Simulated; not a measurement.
**Li2Pt: properties at the relaxed cell**

This session takes Li2Pt and sets out to measure the bulk modulus from energies at several volumes.

Computed with an electronic-structure code (DFT PBEsol, scalar-relativistic, plane waves, PAW, unless a step's input says otherwise).

1 further run of the same task is left out (set aside as unsound or not needed).

### 1 The system as given

Symmetry: P6/mmm, No. 191, hexagonal system. The conventional cell has a = 4.168 Å, b = 4.168 Å, c = 2.633 Å, α = 90.00°, β = 90.00°, γ = 120.00°. Li (site symmetry -6m2) has 5 Li at 2.41 to 2.63 Å and 6 Pt at 2.74 Å as nearest neighbours. Pt (site symmetry 6/mmm) has 2 Pt at 2.63 Å and 12 Li at 2.74 Å as nearest neighbours.

As a file:

```
Li Pt
1.0
     4.16789    0.00000    0.00000
    -2.08394    3.60950    0.00000
     0.00000    0.00000    2.63314
Li Pt
2 1
Direct
  0.33333 0.66667 0.50000
  0.66667 0.33333 0.50000
  0.00000 0.00000 0.00000
```

It is the result of an earlier relaxation at this level (volume 13.20 Å³/atom; gap on the mesh: none (metal)).

### 2 Volume × 0.97

The input, input.yaml:

```yaml
crystal:
  lattice:
    - [4.1257844414, 0.0, 0.0]
    - [-2.0628922207, 3.5730341368, 0.0]
    - [0.0, 0.0, 2.6065388792]
  atoms:
    - { symbol: Li, position: [0.3333333333, 0.6666666667, 0.5] }
    - { symbol: Li, position: [0.6666666667, 0.3333333333, 0.5] }
    - { symbol: Pt, position: [0.0, 0.0, 0.0] }
basis:
  ecutwfc: 420
kpoints:
  mp_grid: { grid: [12, 12, 16] }
hamiltonian:
  xc: pbesol
scf:
  occupations: { method: gaussian, width: 0.1 }
output:
  forces: true
  stress: true
  eigenvalues: true
relax:
  adjacent_minimum: "off"
  f_tol: 0.01
  max_steps: 30
  cell: { stress_tol: 0.1, fix: [volume] }
```

The run is started by

```bash
$ dft run input.yaml --threads 1 --pin off --max-ram 2560MiB --backend cpu --events-out ev --progress --plain --runs-dir out
```

What it wrote:

```text
Warning: RAYON_NUM_THREADS=1 ignored (pool sized by the plan → 1); use --threads N
Engine: dft, x86_64-unknown-linux-gnu
Pseudopotentials: kind: paw
Pseudopotential: Li, paw, valence charge 3, recommended cutoff 420 eV (normal), Li.paw
Pseudopotential: Pt, paw, valence charge 18, recommended cutoff 420 eV (normal), Pt.paw
Functional definition: PBEsol
  exchange = pbesol_x
  correlation = pbesol_c
Crystal: 3 atoms, lattice volume = 38.424 Å³
Basis set: ecut = 420 eV, 741 PW (Γ), exchange–correlation on 60×60×36 points (8 copies of the dense FFT grid, shifted against one another)
Bands: 16, of which v1, the nominal top of the filled ones, is band 12 counted from 1 (11 counted from 0)
Symmetry: 24 space group operations
Space group: P6/mmm (ITA 191), of the structure as read, at distance tolerance 3.4e-5 Å
k-points: 171 of 2304
Non-local potential: Li, projectors of the file, l = 0: 3, l = 1: 2, l = 2: 1
Non-local potential: Pt, projectors of the file, l = 0: 3, l = 1: 2, l = 2: 2, l = 3: 1
PAW form: soft (Blöchl's): semilocal exchange-correlation on the pseudo side does not see the compensation charge
PAW frozen core: Pt, regenerated for the run's functional, and the local potential with it (the file was generated under x = pbe(κ = 0.804, μ = 0.2195149727645171), c = pbe(β = 0.06672455060314922))
PAW one-centre angular grid: Li, 110 points (default); XC on 64 Gauss nodes
PAW one-centre angular grid: Pt, 590 points (default); XC on 64 Gauss nodes
Initial density: superposition of atomic densities (neutral atoms: chi_scale 0, normalization atom), corrected by the library's trained network
Initial wavefunctions: pseudopotential atomic-orbital guess
Functional: x = pbesol(κ = 0.804, μ = 0.12345679012345678), c = pbesol(β = 0.046)
SCF iter   1: F=—  HF=-12791.264147 eV  |F-HF|=—  |Δ(HF+E_count)|=         —  Δρ=3.29e-3  dr2=2.96e-3  ethr=1.77e-3  ⟨swp⟩=4.4  Hψ=11798  notcnv=0
preconditioner: auto → none  [metal: Δε(μ)=0.015 eV  Ē_g=8.347 eV  σ=0.100 eV  W_gap=0.08  n_scr=8 (ndim 8)  ℏωp=20.8 eV  f_vac=0.000  D(μ)=0.53/eV (n_scr^D=0)  sad-step TF]
SCF iter   2: F=—  HF=-12791.263222 eV  |F-HF|=—  |Δ(HF+E_count)|=   9.25e-4  Δρ=1.74e-3  dr2=1.03e-3  ethr=1.23e-5  ⟨swp⟩=2.1  Hψ=5155  notcnv=0
SCF iter   3: F=—  HF=-12791.262675 eV  |F-HF|=—  |Δ(HF+E_count)|=   5.47e-4  Δρ=1.99e-4  dr2=1.60e-5  ethr=4.29e-6  ⟨swp⟩=2.2  Hψ=4044  notcnv=0
SCF iter   4: F=—  HF=-12791.262672 eV  |F-HF|=—  |Δ(HF+E_count)|=   2.96e-6  Δρ=6.91e-5  dr2=1.76e-6  ethr=6.67e-8  ⟨swp⟩=2.9  Hψ=4702  notcnv=0
iter 5 did not close the SCF: its close was put off for the readings that it lacked (scf_convergence_deferred on its scf_iter line)
SCF iter   5: F=-12791.262672 eV  HF=-12791.262672 eV  |F-HF|=1.82e-8  |Δ(HF+E_count)|=   5.01e-7  Δρ=1.18e-5  dr2=3.91e-8  ethr=7.33e-9  ⟨swp⟩=2.3  Hψ=3994  notcnv=0
SCF iter   6: F=-12791.262672 eV  HF=-12791.262672 eV  |F-HF|=3.99e-9  |Δ(HF+E_count)|=   7.86e-9  Δρ=3.71e-6  dr2=5.69e-9  ethr=1.63e-10  ⟨swp⟩=2.3  Hψ=10272  notcnv=0
SCF 1 converged in 6 iterations: F = -12791.262672 eV  dr2 = 5.69e-9
relax step   1: F+E_penalty+E_count = -12791.26267172 eV  Δ(F+E_penalty+E_count) = +0.000e0 eV  max|allowed force component| = 7.401e-17 eV/Å  Δτ_max = 0.0000 Å  P = +2.555 GPa  Ω = 38.424 Å³  fix = [volume]  reactions: volume +2.555 GPa  (6 SCF iters, dr2 threshold 1.00e-7 eV, accepted)
Initial density: handed on by an earlier stage of this run
Initial wavefunctions: those handed on with the density
iter 1 solved again at ethr=1.99e-7 eV; its pass at ethr=3.10e-3 eV (dr2=4.78e-5 eV) is discarded
SCF iter   1: F=—  HF=-12791.263926 eV  |F-HF|=—  |Δ(HF+E_count)|=         —  Δρ=5.35e-4  dr2=5.64e-5  ethr=1.99e-7  ⟨swp⟩=2.4  Hψ=17424  notcnv=0
preconditioner: auto → none  [metal: Δε(μ)=0.003 eV  Ē_g=8.329 eV  σ=0.100 eV  W_gap=0.02  n_scr=8 (ndim 8)  ℏωp=20.8 eV  f_vac=0.000  D(μ)=0.59/eV (n_scr^D=0)]
SCF iter   2: F=—  HF=-12791.263919 eV  |F-HF|=—  |Δ(HF+E_count)|=   6.65e-6  Δρ=2.47e-4  dr2=6.96e-6  ethr=1.99e-7  ⟨swp⟩=1.8  Hψ=3429  notcnv=0
iter 3 did not close the SCF: its close was put off for the readings that it lacked (scf_convergence_deferred on its scf_iter line)
SCF iter   3: F=-12791.263920 eV  HF=-12791.263920 eV  |F-HF|=5.97e-8  |Δ(HF+E_count)|=   4.23e-7  Δρ=3.60e-5  dr2=1.17e-7  ethr=2.90e-8  ⟨swp⟩=2.2  Hψ=3623  notcnv=0
iter 4 did not close the SCF: its close was put off for the readings that it lacked (scf_convergence_deferred on its scf_iter line)
SCF iter   4: F=-12791.263920 eV  HF=-12791.263920 eV  |F-HF|=2.87e-9  |Δ(HF+E_count)|=   6.82e-8  Δρ=3.55e-6  dr2=4.23e-9  ethr=4.89e-10  ⟨swp⟩=2.2  Hψ=4813  notcnv=0
iter 5 did not close the SCF: its close was put off for the readings that it lacked (scf_convergence_deferred on its scf_iter line)
SCF iter   5: F=-12791.263920 eV  HF=-12791.263920 eV  |F-HF|=4.00e-11  |Δ(HF+E_count)|=  3.60e-10  Δρ=7.25e-7  dr2=5.56e-11  ethr=1.76e-11  ⟨swp⟩=2.2  Hψ=3889  notcnv=0
SCF iter   6: F=-12791.263920 eV  HF=-12791.263920 eV  |F-HF|=3.64e-12  |Δ(HF+E_count)|=  5.46e-11  Δρ=7.66e-8  dr2=4.69e-13  ethr=1.00e-12  ⟨swp⟩=1.0  Hψ=6193  notcnv=0
SCF 2 converged in 6 iterations: F = -12791.263920 eV  dr2 = 4.69e-13
relax step   2: F+E_penalty+E_count = -12791.26391985 eV  Δ(F+E_penalty+E_count) = -1.248e-3 eV  max|allowed force component| = 1.927e-17 eV/Å  Δτ_max = 0.0000 Å  P = +2.092 GPa  Ω = 38.424 Å³  energy of the carried Pulay correction = -1.604e-5 eV  fix = [volume]  reactions: volume +2.092 GPa  (6 SCF iters, dr2 threshold 3.00e-7 eV, accepted)
iter 1 solved again at ethr=9.09e-8 eV; its pass at ethr=3.10e-3 eV (dr2=2.18e-5 eV) is discarded
SCF iter   1: F=—  HF=-12791.264004 eV  |F-HF|=—  |Δ(HF+E_count)|=         —  Δρ=1.01e-4  dr2=2.17e-6  ethr=9.09e-8  ⟨swp⟩=2.0  Hψ=14737  notcnv=0
preconditioner: auto → none  [metal: Δε(μ)=0.011 eV  Ē_g=8.328 eV  σ=0.100 eV  W_gap=0.06  n_scr=8 (ndim 8)  ℏωp=20.8 eV  f_vac=0.000  D(μ)=0.58/eV (n_scr^D=0)]
SCF iter   2: F=—  HF=-12791.264005 eV  |F-HF|=—  |Δ(HF+E_count)|=   1.91e-6  Δρ=4.60e-5  dr2=2.55e-7  ethr=9.06e-9  ⟨swp⟩=2.5  Hψ=4179  notcnv=0
iter 3 did not close the SCF: its close was put off for the readings that it lacked (scf_convergence_deferred on its scf_iter line)
SCF iter   3: F=-12791.264005 eV  HF=-12791.264005 eV  |F-HF|=2.47e-9  |Δ(HF+E_count)|=   4.13e-9  Δρ=7.26e-6  dr2=4.68e-9  ethr=1.06e-9  ⟨swp⟩=2.5  Hψ=3785  notcnv=0
iter 4 did not close the SCF: its close was put off for the readings that it lacked (scf_convergence_deferred on its scf_iter line)
SCF iter   4: F=-12791.264005 eV  HF=-12791.264005 eV  |F-HF|=1.46e-10  |Δ(HF+E_count)|=   2.70e-9  Δρ=7.36e-7  dr2=1.96e-10  ethr=1.95e-11  ⟨swp⟩=2.2  Hψ=4725  notcnv=0
iter 5 did not close the SCF: its close was put off for the readings that it lacked (scf_convergence_deferred on its scf_iter line)
SCF iter   5: F=-12791.264005 eV  HF=-12791.264005 eV  |F-HF|=9.09e-12  |Δ(HF+E_count)|=  3.46e-11  Δρ=1.27e-7  dr2=1.72e-12  ethr=1.00e-12  ⟨swp⟩=2.3  Hψ=3963  notcnv=0
SCF iter   6: F=-12791.264005 eV  HF=-12791.264005 eV  |F-HF|=5.46e-12  |Δ(HF+E_count)|=  1.09e-11  Δρ=1.72e-8  dr2=2.38e-14  ethr=1.00e-12  ⟨swp⟩=1.0  Hψ=6156  notcnv=0
SCF 3 converged in 6 iterations: F = -12791.264005 eV  dr2 = 2.38e-14
relax step   3: F+E_penalty+E_count = -12791.26400547 eV  Δ(F+E_penalty+E_count) = -8.562e-5 eV  max|allowed force component| = 2.698e-17 eV/Å  Δτ_max = 0.0000 Å  P = +2.178 GPa  Ω = 38.424 Å³  energy of the carried Pulay correction = -1.292e-5 eV  fix = [volume]  reactions: volume +2.178 GPa  (6 SCF iters, dr2 threshold 2.24e-7 eV, accepted)
Initial wavefunctions: pseudopotential atomic-orbital guess (no wavefunctions were taken with the density)
iter 1 solved again at ethr=2.03e-8 eV; its pass at ethr=3.10e-3 eV (dr2=4.88e-6 eV) is discarded
SCF iter   1: F=—  HF=-12791.264015 eV  |F-HF|=—  |Δ(HF+E_count)|=         —  Δρ=1.09e-5  dr2=6.77e-9  ethr=2.03e-8  ⟨swp⟩=3.0  Hψ=19330  notcnv=0
SCF iter   2: F=—  HF=-12791.264017 eV  |F-HF|=—  |Δ(HF+E_count)|=   2.42e-6  Δρ=4.84e-6  dr2=1.11e-9  ethr=2.82e-11  ⟨swp⟩=2.0  Hψ=4744  notcnv=0
iter 3 did not close the SCF: its close was put off for the readings that it lacked (scf_convergence_deferred on its scf_iter line)
SCF iter   3: F=-12791.264017 eV  HF=-12791.264017 eV  |F-HF|=5.64e-11  |Δ(HF+E_count)|=   1.69e-9  Δρ=7.07e-7  dr2=3.04e-11  ethr=4.63e-12  ⟨swp⟩=2.1  Hψ=4526  notcnv=0
iter 4 did not close the SCF: its close was put off for the readings that it lacked (scf_convergence_deferred on its scf_iter line)
SCF iter   4: F=-12791.264017 eV  HF=-12791.264017 eV  |F-HF|=0.00e0  |Δ(HF+E_count)|=  5.28e-11  Δρ=1.84e-7  dr2=3.09e-12  ethr=1.00e-12  ⟨swp⟩=1.0  Hψ=2736  notcnv=0
iter 5 did not close the SCF: its close was put off for the readings that it lacked (scf_convergence_deferred on its scf_iter line)
SCF iter   5: F=-12791.264017 eV  HF=-12791.264017 eV  |F-HF|=3.64e-12  |Δ(HF+E_count)|=  1.82e-12  Δρ=1.79e-8  dr2=1.40e-13  ethr=1.00e-12  ⟨swp⟩=1.0  Hψ=2736  notcnv=0
iter 6 did not close the SCF: its close was put off for the readings that it lacked (scf_convergence_deferred on its scf_iter line)
SCF iter   6: F=-12791.264017 eV  HF=-12791.264017 eV  |F-HF|=5.46e-12  |Δ(HF+E_count)|=  5.46e-12  Δρ=2.08e-9  dr2=8.18e-16  ethr=1.00e-12  ⟨swp⟩=1.0  Hψ=2736  notcnv=0
SCF iter   7: F=-12791.264017 eV  HF=-12791.264017 eV  |F-HF|=0.00e0  |Δ(HF+E_count)|=  3.64e-12  Δρ=2.77e-10  dr2=1.69e-17  ethr=1.00e-12  ⟨swp⟩=1.0  Hψ=6156  notcnv=0
SCF 4 converged in 7 iterations: F = -12791.264017 eV  dr2 = 1.69e-17
relax step   4: F+E_penalty+E_count = -12791.26401696 eV  Δ(F+E_penalty+E_count) = -1.148e-5 eV  max|allowed force component| = 2.776e-17 eV/Å  Δτ_max = 0.0000 Å  P = +2.178 GPa  Ω = 38.424 Å³  fix = [volume]  reactions: volume +2.178 GPa  stress off target by 1.03e-2 GPa on what of the cell is left free  SCF on the basis re-selected at this cell (its energy is not comparable with the rows above)  (7 SCF iters)
basis re-selected at this cell: Δ(F+E_penalty+E_count) = -1.148e-5 eV, ΔP = -0.001 GPa vs the last step (what re-selecting the basis moved, of the pressure what is left beyond the Pulay correction that the steps carried, after the strain that the cell walked since its last selection, with what the two solves' SCF thresholds leave and, on support functions, any second-order correction that the steps lacked; it is no measure of the basis error at this ecutwfc). This SCF's stress stands 1.03e-2 GPa from its target on what of the cell is left free (relax.cell.stress_tol is 1.00e-1 GPa) and its largest allowed force component is 2.78e-17 eV/Å (relax.f_tol is 1.00e-2 eV/Å): within both
SCF converged after 7 iterations
Free energy (F): -12791.264017 eV
Harris-Foulkes:  -12791.264017 eV  (|F-HF|=0.00e0)
Internal energy: -12791.261133 eV  (E = F + TS)
E sigma→0 (E₀):  -12791.262575 eV
Entropy (-TS):   -0.002884 eV (-0.961 meV/atom)
Fermi energy:    10.744593 eV
--- Per-component energies (eV) ---
  E_band       = -466.143770
  E_kinetic    = 686.624890
  E_local      = -2605.793006  (includes V_loc(G=0)·N_el)
  E_nonlocal   = 137.284023
  E_hartree    = 981.976480
  E_xc         = -282.897580
  E_vxc        = -331.672209  (∫ρ·V_xc dr)
  E_paw        = -9356.489823  (= ΣΔE_a)
  E_vpaw       = -316.540667  (= ΣTr[D̂ρ^β])
  E_aug_tail   = 0.000239  (compensation charges beyond the density's cutoff)
  E_ewald      = -2352.253337
  E_core_change = 0.286981  (= ΣΔE_core)
  E_smearing   = -0.002884  (= −TS)
  E_closure    = -0.000000  (closes the sum)
  Σ components = -12791.264017   (vs F -12791.264017, Δ=0.00e0)
--- Forces (eV/Å), atoms counted from 1 ---
  atom   1  Li     0.00000000     0.00000000     0.00000000
  atom   2  Li     0.00000000    -0.00000000    -0.00000000
  atom   3  Pt     0.00000000     0.00000000     0.00000000
  max |Σ_I F_I| component: 8.22e-33 eV/Å
--- Stress (GPa, compression-positive) ---
        2.182839       0.000000       0.000000
        0.000000       2.182839      -0.000000
        0.000000      -0.000000       2.167327
  P = ⅓ Tr σ = 2.1777 GPa (21.777 kbar)
--- Band table (eV; the first three rows and the last of 171) ---
  k-point 0: bands = ["-87.1398", "-41.2903", "-41.2903", "-41.2140", "-34.2998", "-34.1669", "3.7876", "6.0470", "7.1976", "7.1976", "10.0472", "10.0472", "14.6345", "14.6345", "17.3630", "17.3630"]
  k-point 1: bands = ["-87.1388", "-41.2886", "-41.2886", "-41.2317", "-34.2983", "-34.1657", "3.9200", "6.1234", "7.2380", "7.2380", "9.8183", "9.8183", "14.9199", "14.9199", "17.3697", "17.3697"]
  k-point 2: bands = ["-87.1361", "-41.2838", "-41.2838", "-41.2819", "-34.2939", "-34.1624", "4.2902", "6.3671", "7.3554", "7.3554", "9.2698", "9.2698", "15.6421", "15.6421", "17.3867", "17.3867"]
  k-point 170: bands = ["-87.1148", "-41.6671", "-41.2470", "-41.2470", "-34.1986", "-34.1986", "6.3358", "6.3358", "8.3499", "8.3499", "9.3751", "11.8090", "13.0493", "13.0493", "16.0861", "18.6949"]
--- Relaxed structure (3 steps of the walk, 3 accepted, 1 SCFs on fresh bases) ---
  F+E_penalty+E_count = -12791.26401696 eV   max|allowed force component| = 2.776e-17 eV/Å   (the final SCF, on the basis selected at the relaxed cell)
  cell:  # Å, volume = 38.4245 Å³
    - [4.113096224327307, -6.279327236673782e-33, -2.355041784368215e-19]
    - [-2.0565481121636533, 3.5620458184773063, 1.1775208921841402e-19]
    - [-1.4878402059719773e-19, 2.3802470744741816e-33, 2.622645160518225]
  atoms:
    - { symbol: Li, position: [0.33333333333333337, 0.6666666666666667, 0.5000000000000001] }
    - { symbol: Li, position: [0.6666666666666667, 0.33333333333333337, 0.5000000000000001] }
    - { symbol: Pt, position: [1.1963777030263833e-36, -1.4972724010618226e-36, 7.24454326306137e-71] }
```

Wall time 22 s (1 thread of Intel Xeon Platinum 8259CL at 2.50GHz (Skylake/Cascade Lake), shared host); peak memory 0.46 GiB.

Relaxation path:

| step | E - E(step 1) (eV/cell) | largest force component (eV/Å) | pressure (GPa) | volume (Å³) |
| --- | --- | --- | --- | --- |
| 1 | 0.0000 | 0.0000 | 2.55 | 38.42 |
| 2 | -0.0012 | 0.0000 | 2.09 | 38.42 |
| 3 | -0.0013 | 0.0000 | 2.18 | 38.42 |
| 4 | -0.0013 | 0.0000 | 2.18 | 38.42 |

Step 1 is the start. Step 4 repeats the geometry before it on a plane-wave basis chosen anew for that cell, so its energy need not be comparable with the rows above.

|  | before | after | change |
| --- | --- | --- | --- |
| a (Å) | 4.126 | 4.113 | -0.3 % |
| b (Å) | 4.126 | 4.113 | -0.3 % |
| c (Å) | 2.607 | 2.623 | +0.6 % |
| volume (Å³/atom) | 12.81 | 12.81 | 0.0 % |
| shortest distance (Å) | 2.382 | 2.375 | -0.3 % |
| space group (0.01 Å) | P6/mmm | P6/mmm | same |

Forces and stress were held to the start's 24 operations: a distortion of lower symmetry was not tested.

### 3 The cell scaled to 1.03 of its volume

input.yaml, as its differences from that of step 2:

```diff
@@ -2,5 +2,5 @@
   lattice:
-    - [4.1257844414, 0.0, 0.0]
-    - [-2.0628922207, 3.5730341368, 0.0]
-    - [0.0, 0.0, 2.6065388792]
+    - [4.2091560843, 0.0, 0.0]
+    - [-2.1045780421, 3.6452360975, 0.0]
+    - [0.0, 0.0, 2.6592104212]
   atoms:
@@ -21,2 +21,6 @@
   eigenvalues: true
+  write_density: true
+  write_potential: true
+  elf: true
+  volumetric_format: npy
 relax:
```

The run is started by

```bash
$ dft run input.yaml --threads 1 --pin off --max-ram 2560MiB --backend cpu --events-out ev --progress --plain --runs-dir out
```

What it wrote, shortened:

```text
[...]
relax step   4: F+E_penalty+E_count = -12791.26454995 eV  Δ(F+E_penalty+E_count) = +1.094e-5 eV  max|allowed force component| = 3.238e-17 eV/Å  Δτ_max = 0.0000 Å  P = -1.909 GPa  Ω = 40.801 Å³  fix = [volume]  reactions: volume -1.909 GPa  stress off target by 8.13e-3 GPa on what of the [...]
SCF converged after 7 iterations
Free energy (F): -12791.264550 eV
[...]
E sigma→0 (E₀):  -12791.263102 eV
[...]
  cell:  # Å, volume = 40.8012 Å³
    - [4.22095183747165, -2.8948358786968054e-11, 0.0]
    - [-2.1104759187107547, 3.6554515194155277, 0.0]
    - [0.0, 0.0, 2.6443684795004567]
  atoms:
    - { symbol: Li, position: [0.3333333333333332, 0.6666666666666666, 0.49999999999999994] }
    - { symbol: Li, position: [0.6666666666666665, 0.33333333333333326, 0.49999999999999994] }
    - { symbol: Pt, position: [2.7310581806732783e-35, 2.3481849770003193e-35, 0.0] }
```

Run time: 24 s. Hardware: 1 thread of Intel Xeon Platinum 8259CL at 2.50GHz (Skylake/Cascade Lake), shared host; peak memory 0.46 GiB.

Density in a lattice plane of the grid's cell (edges 4.22 and 4.22 Å, at 0.500 of the third edge), which holds Li.

Ten even steps from '0' (0.07 e/Å³) to '9' (8.09 e/Å³):
```
000000000000000000000000
000000000000000000000000
000000000000000000000000
000000000110000000000000
000000024531000000000000
000000268851000000000000
000001489730000000000000
000001465300000000000000
000001221000000000000000
000000000000000000000000
000000000000000012210000
000000000000000356410000
000000000000003798410000
000000000000015886200000
000000000000013542000000
000000000000001100000000
000000000000000000000000
000000000000000000000000
000000000000000000000000
000000000000000000000000
```
Columns run along the first of these edges and rows up along the second, over one cell in 24 and 20 even steps from the bottom left corner. Atoms in the plane (fractional): Li at (0.33, 0.67), Li at (0.67, 0.33).

ELF in the same plane.

Ten even steps from '0' (0.01) to '9' (0.99):
```
333333332100011233333333
333333221000001233333333
333332100000000233333333
333321012442000233333333
333210258985000233333333
332102699995001233333333
321004899972001233322233
210016999730001211111112
100014664200011000000001
100000000000100000000000
110000000011000246641000
221111111210003799961001
333222333210027999840012
333333333210059999620123
333333333200058985201233
333333333200024421012333
333333333200000000123333
333333333210000012233333
333333333211000123333333
333333333211111233333333
```
Columns run along the first of these edges and rows up along the second, over one cell in 24 and 20 even steps from the bottom left corner. Atoms in the plane (fractional): Li at (0.33, 0.67), Li at (0.67, 0.33).

Both are smooth fields of the valence electrons: close to the nuclei they are not physical.

(Continued in part 2 of 4.)
